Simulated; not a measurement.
## BIr: the effect of functional

BIr:

```
CELL_PARAMETERS angstrom
2.98001 0.00000 0.00000
-1.49000 2.58076 0.00000
0.00000 0.00000 2.64779
ATOMIC_POSITIONS crystal
Ir 0.66667 0.33333 0.00000
B 0.00000 0.00000 0.50000
```

The cell comes from a database or a generator and needn't be the stable form of this composition.

The cell isn't the ideal one: volume scaled by 0.94.

Alike in all runs:

```yaml
Program: an electronic-structure code
Task: single point
Potentials_or_basis: all-electron LAPW, scalar-relativistic
Basis_error_allowed: 0.001 eV/atom
k_mesh: 10 × 10 × 10
Occupations: fermi-dirac, width 0.05 eV
Spin: no spin polarisation
```

| functional | cutoff | pressure (GPa) |
| --- | --- | --- |
| LDA | 313 eV (chosen from the basis error) | ? |
| PBEsol | 311 eV (chosen from the basis error) | 16.5 |
| r2SCAN | 311 eV (chosen from the basis error) | 20.7 |

**Question.** What does the run with functional LDA give?

**Answer.** Pressure 10.6 GPa.

Wall time of the runs with 2 atoms in the input: PBEsol single point, 23 s; LDA single point, 28 s; r2SCAN single point, 30 s. They ran on one thread of Intel Xeon Platinum 8259CL (Skylake/Cascade Lake). This isn't a like-for-like benchmark. The hosts were shared, and the program was a development build.
